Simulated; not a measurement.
# TiAl: a line through a two-coordinate scan

How does the energy of TiAl (P4/mmm, No. 123; 2 atoms in the cell) vary with volume per atom, at c/a of the conventional cell = 1.504?

Computed with an electronic-structure code (DFT PBE, scalar-relativistic, plane waves, PAW, unless a step's input says otherwise).

18 further runs of the same task are left out: 18 set aside as unsound or not needed.

### 1 Starting point

The structure is tetragonal, space group P4/mmm (No. 123). The conventional cell has a = 2.822 Å, b = 2.822 Å, c = 4.077 Å, α = 90.00°, β = 90.00°, γ = 90.00°. Around Ti (site symmetry 4/mmm) lie 4 Ti at 2.82 Å and 8 Al at 2.85 Å. Al (site symmetry 4/mmm) has 4 Al at 2.82 Å and 8 Ti at 2.85 Å as nearest neighbours.

Structure file:

```
Ti Al
1.0
     2.82179    0.00000    0.00000
     0.00000    2.82179    0.00000
     0.00000    0.00000    4.07666
Ti Al
1 1
Direct
  0.00000 0.00000 0.00000
  0.50000 0.50000 0.50000
```

This cell was relaxed beforehand with the same method: volume 16.23 Å³/atom, gap on the mesh none (metal).

### 2 Plan of the line

The energy is mapped over volume and the cell's shape.

First coordinate, volume per atom: 7 values from 14.28 to 18.18 Å³. Second coordinate, c/a of the conventional cell: 7 values from 1.281 to 1.630.

Nothing else is relaxed (symmetry fixes all fractional coordinates). Energies count from the relaxed crystal. Points are written as (first, second).

### 3 The run at (14.28 Å³, 1.504)

input.yaml reads:

```yaml
crystal:
  lattice:
    - [2.6680903487, 0.0, 0.0]
    - [0.0, 2.6680903487, 0.0]
    - [0.0, 0.0, 4.0128078844]
  atoms:
    - { symbol: Ti, position: [0.0, 0.0, 0.0] }
    - { symbol: Al, position: [0.5, 0.5, 0.5] }
basis:
  ecutwfc: 520.0
kpoints:
  mp_grid: { grid: [18, 18, 12] }
hamiltonian:
  xc: pbe
  pseudopotentials: { kind: paw, paw: { folder: soft_1 } }
scf:
  occupations: { method: gaussian, width: 0.15 }
output:
  forces: true
  stress: true
  eigenvalues: true
```

Run with:

```sh
dft run input.yaml --threads 1 --pin off --max-ram 2048MiB --backend cpu --events-out ev --progress --plain --runs-dir out
```

Standard output, shortened:

```text
Warning: RAYON_NUM_THREADS=1 ignored (pool sized by the plan → 1); use --threads N
[...]
Pseudopotentials: kind: paw
Pseudopotential: Ti, paw, valence charge 12, recommended cutoff 420 eV (normal), <dir>
Pseudopotential: Al, paw, valence charge 3, recommended cutoff 420 eV (normal), <dir>
Functional definition: PBE
[...]
Crystal: 2 atoms, lattice volume = 28.566 Å³
Basis set: ecut = 520 eV, 755 PW (Γ), exchange–correlation on 40×40×60 points (8 copies of the dense FFT grid, shifted against one another)
Bands: 12, of which v1, the nominal top of the filled ones, is band 8 counted from 1 (7 counted from 0)
Symmetry: 16 space group operations
Space group: P4/mmm (ITA 123), of the structure as read, at distance tolerance 3.1e-5 Å
k-points: 385 of 3888
[...]
SCF iter   1: F=—  HF=-3038.021253 eV  |F-HF|=—  |Δ(HF+E_count)|=         —  Δρ=4.35e-2  dr2=5.56e-1  ethr=3.10e-3  ⟨swp⟩=4.9  Hψ=22985  notcnv=0
[...]
SCF iter   7: F=-3037.779132 eV  HF=-3037.779132 eV  |F-HF|=5.50e-11  |Δ(HF+E_count)|=   2.84e-8  Δρ=1.96e-6  dr2=5.80e-10  ethr=6.66e-10  ⟨swp⟩=2.1  Hψ=16282  notcnv=0
[...]
SCF converged after 7 iterations
Free energy (F): -3037.779132 eV
[...]
E sigma→0 (E₀):  -3037.769483 eV
Entropy (-TS):   -0.019298 eV (-9.649 meV/atom)
Fermi energy:    12.684358 eV
[...]
--- Forces (eV/Å), atoms counted from 1 ---
  atom   1  Ti    -0.00000000    -0.00000000     0.00000000
  atom   2  Al     0.00000000     0.00000000     0.00000000
[...]
--- Stress (GPa, compression-positive) ---
       19.987791       0.000000       0.000000
        0.000000      19.987791       0.000000
        0.000000       0.000000      15.844168
  P = ⅓ Tr σ = 18.6066 GPa (186.066 kbar)
--- Band table (eV; the first three rows and the last of 385) ---
  k-point 0: bands = ["-43.6222", "-20.0500", "-19.4485", "-19.4485", "3.0104", "10.4554", "11.6374", "12.0171", "15.3025", "15.3025", "16.7072", "19.3297"]
[...]
```

Wall time 9.9 s (1 thread of Arm Neoverse V1, shared host); peak memory 0.43 GiB.

On the map this point reads 107 meV/atom.

### 4 Changed: hubbard.sites [{species: Ti, l: d, u_eff: 4.0}], hubbard.double_counting amf

input.yaml: that of step 3 with these lines changed.

```diff
@@ -15,2 +15,3 @@
   pseudopotentials: { kind: paw, paw: { folder: soft_1 } }
+  hubbard: { sites: [{ species: Ti, l: d, u_eff: 4.0 }], double_counting: amf }
 scf:
@@ -19,3 +20,3 @@
   forces: true
+  eigenvalues: true
   stress: true
-  eigenvalues: true
```

Run with:

```sh
dft run input.yaml --threads 1 --pin off --max-ram 2048MiB --backend cpu --events-out ev --progress --plain --runs-dir out
```

Standard output, shortened:

```text
Warning: RAYON_NUM_THREADS=1 ignored (pool sized by the plan → 1); use --threads N
Ti: projections on atomic orbitals take those of the free atom [Ne] 3s2 3p6 3d2 4s2, of charge +0.00 (hamiltonian.pseudopotentials.projection_atoms); the dataset's partial waves leave at most 4.5e-7 of an orbital's norm unspanned inside its sphere
Al: projections on atomic orbitals take those of the free atom [Ne] 3s2 3p1, of charge +0.00 (hamiltonian.pseudopotentials.projection_atoms); the dataset's partial waves leave at most 3.3e-8 of an orbital's norm unspanned inside its sphere
[...]
[... 4 set-up lines as earlier in the session ...]
[...]
Crystal: 2 atoms, lattice volume = 28.566 Å³
[...]
SCF iter   8: F=-3037.936981 eV  HF=-3037.936981 eV  |F-HF|=2.59e-8  |Δ(HF+E_count)|=   1.63e-7  Δρ=9.98e-6  dr2=4.08e-8  ethr=6.67e-10  ⟨swp⟩=5.5  Hψ=20197  notcnv=0
[...]
SCF converged after 8 iterations
Free energy (F): -3037.936981 eV
[...]
E sigma→0 (E₀):  -3037.929753 eV
Entropy (-TS):   -0.014456 eV (-7.228 meV/atom)
Fermi energy:    12.534958 eV
[...]
DFT+U double counting: amf (around mean field; hamiltonian.hubbard.double_counting)
--- Forces (eV/Å), atoms counted from 1 ---
  atom   1  Ti    -0.00000000    -0.00000000     0.00000000
  atom   2  Al     0.00000000     0.00000000     0.00000000
[...]
--- Stress (GPa, compression-positive) ---
       22.742807       0.000000       0.000000
        0.000000      22.742807       0.000000
        0.000000       0.000000      17.531083
  P = ⅓ Tr σ = 21.0056 GPa (210.056 kbar)
--- Band table (eV; the first three rows and the last of 385) ---
  k-point 0: bands = ["-43.5553", "-20.1404", "-19.3036", "-19.3036", "2.9829", "10.7080", "10.8871", "11.9984", "15.4178", "15.4178", "17.2723", "19.3742"]
[...]
Occupation matrices written to <dir>
```

Run time: 15 s. Hardware: 1 thread of Arm Neoverse V1, shared host; peak memory 0.52 GiB.

| run | ending | energy change | pressure (GPa) | gap (eV) | force (eV/Å) | cycles | time |
| --- | --- | --- | --- | --- | --- | --- | --- |
| step 3 | converged | 0 | 18.6 | 0.00 | 0.00 | 7 | 9.9 s |
| variant | converged | -78.9 meV/atom (U changed: no physical gain or loss) | 21.0 | 0.00 | 0.00 | 8 | 15 s |

Changing the Hubbard U moves the energy by -78.9 meV/atom, and the pressure goes from 18.6 to 21.0 GPa. The U term adds an energy of its own, so the shift says nothing about which run is better. Cost: 8 SCF cycles against 7, 15 s against 9.9 s.

### 5 Point (14.93 Å³, 1.504)

input.yaml: that of step 3 with these lines changed.

```diff
@@ -2,5 +2,5 @@
   lattice:
-    - [2.6680903487, 0.0, 0.0]
-    - [0.0, 2.6680903487, 0.0]
-    - [0.0, 0.0, 4.0128078844]
+    - [2.7079047261, 0.0, 0.0]
+    - [0.0, 2.7079047261, 0.0]
+    - [0.0, 0.0, 4.072688708]
   atoms:
@@ -21 +21,5 @@
   eigenvalues: true
+  write_density: true
+  write_potential: true
+  elf: true
+  volumetric_format: npy
```

Run with:

```sh
dft run input.yaml --threads 1 --pin off --max-ram 2048MiB --backend cpu --events-out ev --progress --plain --runs-dir out
```

Standard output, shortened:

```text
Warning: RAYON_NUM_THREADS=1 ignored (pool sized by the plan → 1); use --threads N
[...]
[... 4 set-up lines as earlier in the session ...]
[...]
Crystal: 2 atoms, lattice volume = 29.864 Å³
Basis set: ecut = 520 eV, 783 PW (Γ), exchange–correlation on 48×48×64 points (8 copies of the dense FFT grid, shifted against one another)
Bands: 12, of which v1, the nominal top of the filled ones, is band 8 counted from 1 (7 counted from 0)
[... 2 set-up lines as earlier in the session ...]
k-points: 385 of 3888
[...]
SCF iter   1: F=—  HF=-3038.132072 eV  |F-HF|=—  |Δ(HF+E_count)|=         —  Δρ=4.30e-2  dr2=5.62e-1  ethr=3.10e-3  ⟨swp⟩=4.9  Hψ=22959  notcnv=0
[...]
SCF iter   7: F=-3037.898737 eV  HF=-3037.898737 eV  |F-HF|=5.73e-11  |Δ(HF+E_count)|=   3.39e-8  Δρ=2.07e-6  dr2=6.00e-10  ethr=6.67e-10  ⟨swp⟩=7.4  Hψ=25979  notcnv=0
[...]
SCF converged after 7 iterations
Free energy (F): -3037.898737 eV
[...]
E sigma→0 (E₀):  -3037.888842 eV
Entropy (-TS):   -0.019791 eV (-9.896 meV/atom)
Fermi energy:    12.054871 eV
[...]
--- Forces (eV/Å), atoms counted from 1 ---
  atom   1  Ti     0.00000000     0.00000000     0.00000000
  atom   2  Al    -0.00000000     0.00000000     0.00000000
[...]
--- Stress (GPa, compression-positive) ---
       12.513355       0.000000       0.000000
        0.000000      12.513355       0.000000
        0.000000       0.000000       8.474355
  P = ⅓ Tr σ = 11.1670 GPa (111.670 kbar)
--- Band table (eV; the first three rows and the last of 385) ---
  k-point 0: bands = ["-44.3493", "-20.7687", "-20.2172", "-20.2172", "2.5872", "9.9132", "11.0781", "11.3301", "14.5434", "14.5434", "15.8685", "18.3534"]
[...]
```

Wall time 16 s (1 thread of Arm Neoverse V1, shared host); peak memory 0.43 GiB.

Density in a lattice plane of the grid's cell (edges 2.71 and 4.07 Å, at 0.000 of the third edge), which holds Ti.

Values in e/Å³, 12 rows by 8 columns:
```
 8.52  5.60  1.61  0.37  0.25  0.37  1.61  5.60
 2.41  1.49  0.52  0.26  0.23  0.26  0.52  1.49
 0.33  0.28  0.23  0.22  0.22  0.22  0.23  0.28
 0.16  0.17  0.19  0.22  0.23  0.22  0.19  0.17
 0.15  0.16  0.19  0.23  0.24  0.23  0.19  0.16
 0.15  0.16  0.19  0.23  0.25  0.23  0.19  0.16
 0.15  0.16  0.19  0.23  0.24  0.23  0.19  0.16
 0.16  0.17  0.19  0.22  0.23  0.22  0.19  0.17
 0.33  0.28  0.23  0.22  0.22  0.22  0.23  0.28
 2.41  1.49  0.52  0.26  0.23  0.26  0.52  1.49
 8.52  5.60  1.61  0.37  0.25  0.37  1.61  5.60
12.23  8.61  2.63  0.46  0.26  0.46  2.63  8.61
```
Columns run along the first of these edges and rows up along the second, over one cell in 8 and 12 even steps from the bottom left corner. Atoms in the plane (fractional): Ti at (0.00, 0.00).

ELF in the same plane.

Ten even steps from '0' (0.10) to '9' (0.74):
```
8999742222247999
9998521232125899
9875211343112578
4421013565310124
0000125676521000
0001357888753100
1123568898865321
3345678999876543
4455678999876554
4456778999877654
4455678999876554
3345678999876543
1123568898865321
0001357888753100
0000125676521000
4421013565310124
9875211343112578
9998521232125899
8999742222247999
6799852121258997
```
Columns run along the first of these edges and rows up along the second, over one cell in 16 and 20 even steps from the bottom left corner. Atoms in the plane (fractional): Ti at (0.00, 0.00).

Both are smooth fields of the valence electrons: close to the nuclei they are not physical.

The highest ELF values outside the cores: 0.79 beside Al, off the lines to its neighbours, 1.3 Å from Al; 0.71 on the Al–Al line, 1.4 Å from Al; 0.60 between the atoms, 1.9 Å from Ti.

Energy on the map's scale: 48 meV/atom.

### 6 Point (15.58 Å³, 1.504)

input.yaml: that of step 5 with these lines changed.

```diff
@@ -2,5 +2,5 @@
   lattice:
-    - [2.7079047261, 0.0, 0.0]
-    - [0.0, 2.7079047261, 0.0]
-    - [0.0, 0.0, 4.072688708]
+    - [2.7465815328, 0.0, 0.0]
+    - [0.0, 2.7465815328, 0.0]
+    - [0.0, 0.0, 4.1308586253]
   atoms:
@@ -21,5 +21 @@
   eigenvalues: true
-  write_density: true
-  write_potential: true
-  elf: true
-  volumetric_format: npy
```

Run with:

```sh
dft run input.yaml --threads 1 --pin off --max-ram 2048MiB --backend cpu --events-out ev --progress --plain --runs-dir out
```

Standard output, shortened:

```text
[...]
SCF converged after 7 iterations
Free energy (F): -3037.963677 eV
[...]
E sigma→0 (E₀):  -3037.953532 eV
Entropy (-TS):   -0.020290 eV (-10.145 meV/atom)
Fermi energy:    11.474159 eV
[...]
--- Forces (eV/Å), atoms counted from 1 ---
  atom   1  Ti    -0.00000000     0.00000000     0.00000000
  atom   2  Al     0.00000000     0.00000000     0.00000000
[...]
--- Stress (GPa, compression-positive) ---
        6.363940       0.000000       0.000000
        0.000000       6.363940       0.000000
        0.000000       0.000000       2.468875
  P = ⅓ Tr σ = 5.0656 GPa (50.656 kbar)
--- Band table (eV; the first three rows and the last of 385) ---
  k-point 0: bands = ["-45.0250", "-21.4368", "-20.9274", "-20.9274", "2.2027", "9.4121", "10.5588", "10.7044", "13.8411", "13.8411", "15.0945", "17.4487"]
[...]
```

Wall time 10 s (1 thread of Arm Neoverse V1, shared host); peak memory 0.45 GiB.

On the map this point reads 15 meV/atom.

### 7 Point (16.23 Å³, 1.504)

input.yaml: that of step 6 with these lines changed.

```diff
@@ -2,5 +2,5 @@
   lattice:
-    - [2.7465815328, 0.0, 0.0]
-    - [0.0, 2.7465815328, 0.0]
-    - [0.0, 0.0, 4.1308586253]
+    - [2.7842075132, 0.0, 0.0]
+    - [0.0, 2.7842075132, 0.0]
+    - [0.0, 0.0, 4.1874480999]
   atoms:
```

Run with:

```sh
dft run input.yaml --threads 1 --pin off --max-ram 2048MiB --backend cpu --events-out ev --progress --plain --runs-dir out
```

Standard output, shortened:

```text
Warning: RAYON_NUM_THREADS=1 ignored (pool sized by the plan → 1); use --threads N
[...]
[... 4 set-up lines as earlier in the session ...]
[...]
Crystal: 2 atoms, lattice volume = 32.460 Å³
Basis set: ecut = 520 eV, 895 PW (Γ), exchange–correlation on 48×48×64 points (8 copies of the dense FFT grid, shifted against one another)
Bands: 12, of which v1, the nominal top of the filled ones, is band 8 counted from 1 (7 counted from 0)
[... 1 set-up line as earlier in the session ...]
Space group: P4/mmm (ITA 123), of the structure as read, at distance tolerance 3.2e-5 Å
k-points: 385 of 3888
[...]
SCF iter   1: F=—  HF=-3038.202536 eV  |F-HF|=—  |Δ(HF+E_count)|=         —  Δρ=4.21e-2  dr2=5.76e-1  ethr=3.10e-3  ⟨swp⟩=4.8  Hψ=22847  notcnv=0
[...]
SCF iter   7: F=-3037.983759 eV  HF=-3037.983759 eV  |F-HF|=1.14e-10  |Δ(HF+E_count)|=   4.03e-8  Δρ=2.30e-6  dr2=7.44e-10  ethr=6.67e-10  ⟨swp⟩=4.7  Hψ=18907  notcnv=0
[...]
SCF converged after 7 iterations
Free energy (F): -3037.983759 eV
[...]
E sigma→0 (E₀):  -3037.973365 eV
Entropy (-TS):   -0.020788 eV (-10.394 meV/atom)
Fermi energy:    10.936280 eV
[...]
--- Forces (eV/Å), atoms counted from 1 ---
  atom   1  Ti    -0.00000000     0.00000000     0.00000000
  atom   2  Al     0.00000000    -0.00000000     0.00000000
[...]
--- Stress (GPa, compression-positive) ---
        1.295610       0.000000       0.000000
        0.000000       1.295610       0.000000
        0.000000       0.000000      -2.426408
  P = ⅓ Tr σ = 0.0549 GPa (0.549 kbar)
--- Band table (eV; the first three rows and the last of 385) ---
  k-point 0: bands = ["-45.6543", "-22.0594", "-21.5856", "-21.5856", "1.8518", "8.9473", "10.0751", "10.1320", "13.1893", "13.1893", "14.3777", "16.6080"]
[...]
```

Wall time 11 s (1 thread of Arm Neoverse V1, shared host); peak memory 0.45 GiB.

Energy on the map's scale: 5 meV/atom.

### 8 Point (16.88 Å³, 1.504)

input.yaml: that of step 7 with these lines changed.

```diff
@@ -2,5 +2,5 @@
   lattice:
-    - [2.7842075132, 0.0, 0.0]
-    - [0.0, 2.7842075132, 0.0]
-    - [0.0, 0.0, 4.1874480999]
+    - [2.8208259541, 0.0, 0.0]
+    - [0.0, 2.8208259541, 0.0]
+    - [0.0, 0.0, 4.2425222349]
   atoms:
```

Run with:

```sh
dft run input.yaml --threads 1 --pin off --max-ram 2048MiB --backend cpu --events-out ev --progress --plain --runs-dir out
```

Standard output, shortened:

```text
[...]
SCF converged after 7 iterations
Free energy (F): -3037.967002 eV
[...]
E sigma→0 (E₀):  -3037.956353 eV
Entropy (-TS):   -0.021299 eV (-10.649 meV/atom)
Fermi energy:    10.436681 eV
[...]
--- Forces (eV/Å), atoms counted from 1 ---
  atom   1  Ti    -0.00000000     0.00000000     0.00000000
  atom   2  Al     0.00000000    -0.00000000     0.00000000
[...]
--- Stress (GPa, compression-positive) ---
       -2.880807       0.000000       0.000000
        0.000000      -2.880807       0.000000
        0.000000       0.000000      -6.411146
  P = ⅓ Tr σ = -4.0576 GPa (-40.576 kbar)
--- Band table (eV; the first three rows and the last of 385) ---
  k-point 0: bands = ["-46.2414", "-22.6404", "-22.1969", "-22.1969", "1.5305", "8.5149", "9.6068", "9.6237", "12.5830", "12.5830", "13.7125", "15.8252"]
[...]
```

Wall time 12 s (1 thread of Arm Neoverse V1, shared host); peak memory 0.46 GiB.

That is 13 meV/atom from the zero.

### 9 Grid point (17.53 Å³, 1.504)

input.yaml: that of step 8 with these lines changed.

```diff
@@ -2,5 +2,5 @@
   lattice:
-    - [2.8208259541, 0.0, 0.0]
-    - [0.0, 2.8208259541, 0.0]
-    - [0.0, 0.0, 4.2425222349]
+    - [2.856580278, 0.0, 0.0]
+    - [0.0, 2.856580278, 0.0]
+    - [0.0, 0.0, 4.2962967382]
   atoms:
```

Run with:

```sh
dft run input.yaml --threads 1 --pin off --max-ram 2048MiB --backend cpu --events-out ev --progress --plain --runs-dir out
```

Standard output, shortened:

```text
[...]
SCF converged after 7 iterations
Free energy (F): -3037.919913 eV
[...]
E sigma→0 (E₀):  -3037.908993 eV
Entropy (-TS):   -0.021841 eV (-10.921 meV/atom)
Fermi energy:    9.970138 eV
[...]
--- Forces (eV/Å), atoms counted from 1 ---
  atom   1  Ti    -0.00000000    -0.00000000     0.00000000
  atom   2  Al     0.00000000    -0.00000000     0.00000000
[...]
--- Stress (GPa, compression-positive) ---
       -6.327564       0.000000       0.000000
        0.000000      -6.327564       0.000000
        0.000000       0.000000      -9.656500
  P = ⅓ Tr σ = -7.4372 GPa (-74.372 kbar)
--- Band table (eV; the first three rows and the last of 385) ---
  k-point 0: bands = ["-46.7914", "-23.1849", "-22.7674", "-22.7674", "1.2347", "8.1106", "9.1221", "9.2002", "12.0164", "12.0164", "13.0922", "15.0930"]
[...]
```

Run time: 11 s. Hardware: 1 thread of Arm Neoverse V1, shared host; peak memory 0.46 GiB.

That is 37 meV/atom from the zero.

### 10 Point (18.18 Å³, 1.504)

input.yaml: that of step 9 with these lines changed.

```diff
@@ -2,5 +2,5 @@
   lattice:
-    - [2.856580278, 0.0, 0.0]
-    - [0.0, 2.856580278, 0.0]
-    - [0.0, 0.0, 4.2962967382]
+    - [2.8914082743, 0.0, 0.0]
+    - [0.0, 2.8914082743, 0.0]
+    - [0.0, 0.0, 4.3486780445]
   atoms:
```

Run with:

```sh
dft run input.yaml --threads 1 --pin off --max-ram 2048MiB --backend cpu --events-out ev --progress --plain --runs-dir out
```

Standard output, shortened:

```text
[...]
SCF converged after 7 iterations
Free energy (F): -3037.848094 eV
[...]
E sigma→0 (E₀):  -3037.836883 eV
Entropy (-TS):   -0.022423 eV (-11.212 meV/atom)
Fermi energy:    9.534663 eV
[...]
--- Forces (eV/Å), atoms counted from 1 ---
  atom   1  Ti    -0.00000000     0.00000000     0.00000000
  atom   2  Al     0.00000000    -0.00000000     0.00000000
[...]
--- Stress (GPa, compression-positive) ---
       -9.158285       0.000000       0.000000
        0.000000      -9.158285       0.000000
        0.000000       0.000000     -12.283863
  P = ⅓ Tr σ = -10.2001 GPa (-102.001 kbar)
--- Band table (eV; the first three rows and the last of 385) ---
  k-point 0: bands = ["-47.3058", "-23.6945", "-23.2993", "-23.2993", "0.9622", "7.7328", "8.6748", "8.8035", "11.4876", "11.4876", "12.5141", "14.4088"]
[...]
```

Run time: 12 s. Hardware: 1 thread of Arm Neoverse V1, shared host; peak memory 0.47 GiB.

Energy on the map's scale: 73 meV/atom.

### 11 Results

```
volume per atom (Å³)  step  energy (meV/atom)  slope (meV/atom per Å³)  pressure (GPa)
               14.28     3                107                     −116            18.6
               14.93     5                 48                      −70            11.2
               15.58     6                 15                      −32             5.1
               16.23     7                  5                        0             0.1
               16.88     8                 13                       25            −4.1
               17.53     9                 37                       46            −7.4
               18.18    10                 73                       64           −10.2
```

Energies count from the relaxed crystal. Slopes come from the forces (and the stress, where the cell changes), not from differences of energies.

| run | outcome |
| --- | --- |
| step 4, run with hubbard.sites [{species: Ti, l: d, u_eff: 4.0}], hubbard.double_counting amf (against step 3) | -78.9 meV/atom; the pressure goes from 18.6 to 21.0 GPa |

What this shows: Along the line the energy is lowest at 16.23 Å³, 5 meV/atom from the zero. A fit to energies and slopes at the lowest point and its two neighbours puts the minimum at 16.236 Å³, with a curvature of about 44 meV/atom per (Å³)². V·d²E/dV² there is about 110 GPa, a bulk modulus under this line's constraint. The well is lopsided: two grid steps out, the energy rises by 43 meV/atom towards smaller values and 32 meV/atom towards larger ones. The highest point computed, at 14.28 Å³, lies 102 meV/atom above the lowest. This is one cut through a surface in two coordinates; the map's lowest point lies off it.
